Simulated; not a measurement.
**GaCo: single points about a listed cell**

A set of self-consistent runs on GaCo under further strains and shifts, to map its energy surface near the listed cell.

Method: DFT PBE, scalar-relativistic, plane waves, PAW.

1 further run of the same task is left out (it didn't finish).

### Step 1. The structure to begin with

Symmetry: Pm-3m, No. 221, cubic system. Conventional cell: a = 2.878 Å, b = 2.878 Å, c = 2.878 Å, α = 90.00°, β = 90.00°, γ = 90.00°. Ga (site symmetry m-3m) is surrounded by 8 Co at 2.49 Å. Co (site symmetry m-3m) has 8 Ga at 2.49 Å as nearest neighbours.

As a file:

```cif
data_structure
_symmetry_space_group_name_H-M 'P 1'
_symmetry_Int_Tables_number 1
_cell_length_a 2.8780
_cell_length_b 2.8780
_cell_length_c 2.8780
_cell_angle_alpha 90.000
_cell_angle_beta 90.000
_cell_angle_gamma 90.000
_cell_volume 23.84
loop_
_atom_site_label
_atom_site_type_symbol
_atom_site_fract_x
_atom_site_fract_y
_atom_site_fract_z
_atom_site_occupancy
Ga1 Ga 0.50000 0.50000 0.50000 1
Co1 Co 0.00000 0.00000 0.00000 1
```

The structure comes from the Crystallography Open Database.

### Step 2. A distortion of lower symmetry

The change: strain xx, yy, zz, yz, xz, xy = +0.9, -5.1, -5.1, +0.0, +0.0, +0.0 %.

Contents of input.yaml:

```yaml
crystal:
  lattice:
    - [2.90493808, 0.0, 0.0]
    - [0.0, 2.73225808, 0.0]
    - [0.0, 0.0, 2.73225808]
  atoms:
    - { symbol: Ga, position: [0.5, 0.5, 0.5], spin: -0.01 }
    - { symbol: Co, position: [0.0, 0.0, 0.0], spin: 0.16 }
basis:
  ecutwfc: 420
kpoints:
  mp_grid: { grid: [12, 14, 14] }
hamiltonian:
  xc: pbe
scf:
  occupations: { method: gaussian, width: 0.1 }
output:
  forces: true
  stress: true
  eigenvalues: true
  populations: true
magnetization:
  spin_polarized: true
```

Launch:

```console
dft run input.yaml --threads 1 --pin off --max-ram 2560MiB --backend cpu --events-out ev --progress --plain --runs-dir out
```

What it wrote, cut to the lines that bear on the results:

```text
Warning: RAYON_NUM_THREADS=1 ignored (pool sized by the plan → 1); use --threads N
[...]
Pseudopotentials: kind: paw
Pseudopotential: Ga, paw, valence charge 13, recommended cutoff 420 eV (normal), Ga.paw
Pseudopotential: Co, paw, valence charge 17, recommended cutoff 420 eV (normal), Co.paw
Functional definition: PBE
[...]
Crystal: 2 atoms, lattice volume = 21.686 Å³
Basis set: ecut = 420 eV, 421 PW (Γ), exchange–correlation on 40×40×40 points (8 copies of the dense FFT grid, shifted against one another)
Bands: 20, of which v1, the nominal top of the filled ones, is band 15 counted from 1 (14 counted from 0)
Symmetry: 16 space group operations
Space group: P4/mmm (ITA 123), of the structure as read, at distance tolerance 2.8e-5 Å
Magnetic group: BNS 123.339 (UNI 999), of the structure as read, at distance tolerance 2.8e-5 Å
k-points: 252 of 2352
[...]
Starting moments: Σ|m| = 0.17 μB on 2 of 2 sites
[...]
SCF iter   1: F=—  HF=-8904.964132 eV  |F-HF|=—  |Δ(HF+E_count)|=         —  Δρ=3.46e-2 (↑3.46e-2 ↓2.99e-2)  dr2=5.79e-1  dr2_m=1.15e-2  M=0.068 μB ∫|m|=0.088 μB  β_m=0.30  ethr=1.93e-3  ⟨swp⟩=1.0  Hψ=56103  notcnv=0
[...]
Starting moments: Σ|m| = 3.01 μB on 2 of 2 sites
[...]
spin-set hold released at iteration 9 (site moments contracting): the magnetisation degrees of freedom join the quasi-Newton model from the next iteration; the mixer history was flushed
[...]
WARN: the starting moments were not kept: the SCF closed with an absolute magnetisation of 3.1e-5 μB, where they sum to 0.17 μB in size (2 sites). That is at most 0.1 of that sum. Measured as dr2_m measures the in/out step, that magnetisation stands 2.3e-9 eV from none, at or under the [...]
SCF converged after 15 iterations
Magnetization: 0.0000 μB (15.0000 up, 15.0000 down)
Absolute magnetization: 0.0000 μB (∫|ρ↑−ρ↓|, with the PAW one-centre terms)
Spin contamination: 0.0000 ħ² per cell (⟨S²⟩ above its minimum at these occupations)
Per-site moments (μB) at R_I (Å): [(-7.597590288768073e-7, 0.9970461564982719), (2.8345931108270578e-5, 0.9970461564982719)]
Free energy (F): -8909.536216 eV
[...]
E sigma→0 (E₀):  -8909.533436 eV
Entropy (-TS):   -0.005560 eV (-2.780 meV/atom)
Fermi energy:    18.888967 eV
[...]
--- Forces (eV/Å), atoms counted from 1 ---
  atom   1  Ga     0.00000000     0.00000000     0.00000000
  atom   2  Co    -0.00000000    -0.00000000     0.00000000
[...]
--- Stress (GPa, compression-positive) ---
       20.270742      -0.000000       0.000000
       -0.000000      23.069267       0.000000
        0.000000       0.000000      23.069267
  P = ⅓ Tr σ = 22.1364 GPa (221.364 kbar)
--- Band table (eV; the first three rows and the last of 504) ---
  k-point 0 ↑: bands = ["-75.8357", "-39.1515", "-39.1418", "-39.1418", "3.5204", "3.5917", "4.0068", "4.0068", "4.0412", "6.0224", "16.0269", "16.0302", "18.0961", "18.0961", "18.2528", "22.9806", "25.2641", "25.2641", "29.7419", "31.0485"]
[...]
--- Löwdin populations: 2 sites ---
  site symbol       q [e]    m [muB]
     0     Ga     13.3592    -0.0000
     1     Co     16.5149     0.0000
  spilling = 0.004197 (of n_electrons = 30.000000)
```

Run time: 61 s. Hardware: 1 thread of Arm Neoverse V1, shared host; peak memory 0.47 GiB.

By site:

| atom | Löwdin electrons |
| --- | --- |
| Ga1 | 13.36 |
| Co2 | 16.51 |

### Step 3. Variant: mp_grid.grid [4, 5, 5], hubbard.sites [{species: Co, l: d, u_eff: 4.0}], hubbard.double_counting fll

input.yaml, as its differences from that of step 2:

```diff
@@ -11,5 +11,6 @@
 kpoints:
-  mp_grid: { grid: [12, 14, 14] }
+  mp_grid: { grid: [4, 5, 5] }
 hamiltonian:
   xc: pbe
+  hubbard: { sites: [{ species: Co, l: d, u_eff: 4.0 }], double_counting: fll }
 scf:
@@ -18,5 +19,4 @@
   forces: true
+  eigenvalues: true
   stress: true
-  eigenvalues: true
-  populations: true
 magnetization:
```

Launch:

```console
dft run input.yaml --threads 1 --pin off --max-ram 2560MiB --backend cpu --events-out ev --progress --plain --runs-dir out
```

What it wrote, cut to the lines that bear on the results:

```text
Warning: RAYON_NUM_THREADS=1 ignored (pool sized by the plan → 1); use --threads N
Ga: projections on atomic orbitals take those of the free atom [Ar] 3d10 4s2 4p1, of charge +0.00 (hamiltonian.pseudopotentials.projection_atoms); the dataset's partial waves leave at most 1.1e-6 of an orbital's norm unspanned inside its sphere
Co: projections on atomic orbitals take those of the free atom [Ne] 3s2 3p6 3d7 4s2, of charge +0.00 (hamiltonian.pseudopotentials.projection_atoms); the dataset's partial waves leave at most 1.4e-6 of an orbital's norm unspanned inside its sphere
[...]
[... 4 set-up lines as earlier in the session ...]
[...]
Crystal: 2 atoms, lattice volume = 21.686 Å³
[...]
Spin contamination: 0.0834 ħ² per cell (⟨S²⟩ above its minimum at these occupations)
Per-site moments (μB) at R_I (Å): [(-0.028550799804115772, 0.9970461564982719), (0.39804676805806477, 0.9970461564982719)]
Free energy (F): -8906.669999 eV
[...]
E sigma→0 (E₀):  -8906.669322 eV
Entropy (-TS):   -0.001354 eV (-0.677 meV/atom)
Fermi energy:    18.253882 eV
[...]
--- Forces (eV/Å), atoms counted from 1 ---
  atom   1  Ga     0.00000000     0.00000000     0.00000000
  atom   2  Co    -0.00000000     0.00000000     0.00000000
[...]
--- Stress (GPa, compression-positive) ---
       21.172081      -0.000000       0.000000
       -0.000000      23.789787       0.000000
        0.000000       0.000000      23.789787
  P = ⅓ Tr σ = 22.9172 GPa (229.172 kbar)
--- Band table (eV; the first three rows and the last of 36) ---
  k-point 0 ↑: bands = ["-75.3925", "-39.1128", "-38.5303", "-38.5303", "3.3427", "3.4082", "3.8297", "3.8297", "3.8656", "6.0222", "14.3429", "15.6789", "16.9775", "16.9775", "17.1737", "22.9664", "25.2788", "25.2788", "29.6701", "31.1592"]
[...]
Occupation matrices written to <dir>
```

Run time: 11 s. Hardware: 1 thread of Arm Neoverse V1, shared host; peak memory 0.33 GiB.

| run | ending | energy change | pressure (GPa) | gap (eV) | abs. moment (μB) | force (eV/Å) | cycles | time |
| --- | --- | --- | --- | --- | --- | --- | --- | --- |
| step 2 | converged | 0 | 22.1 | 0.00 | 0.00 | 0.00 | 15 | 61 s |
| variant | converged | +1.43 eV/atom (U changed: no physical gain or loss) | 22.9 | 0.00 | 0.50 | 0.00 | 26 | 11 s |

Changing the k-point mesh and Hubbard U moves the energy by +1.43 eV/atom, and the pressure goes from 22.1 to 22.9 GPa and the absolute moment goes from 0.00 to 0.50 μB. The U term adds an energy of its own, so the shift says nothing about which run is better. 

### Step 4. All points side by side

| step | case | energy (meV/atom) | pressure (GPa) | largest force (eV/Å) | gap on the mesh (eV) |
| --- | --- | --- | --- | --- | --- |
|  | listed cell, run earlier | 0 | 0.7 | 0.00 | 0.00 |
| 2 | a distortion of lower symmetry | +73.7* | 22.1 | 0.00 | 0.00 |

Energies are counted from the listed cell, with the smearing taken to zero; a star marks another k mesh, which can shift energies by itself, so starred rows don't rank against the others. A gap of 0.00 means none on the mesh at this level.

The listed cell carries 0.7 GPa and forces up to 0.00 eV/Å at this level, so it is close to this functional's equilibrium. 
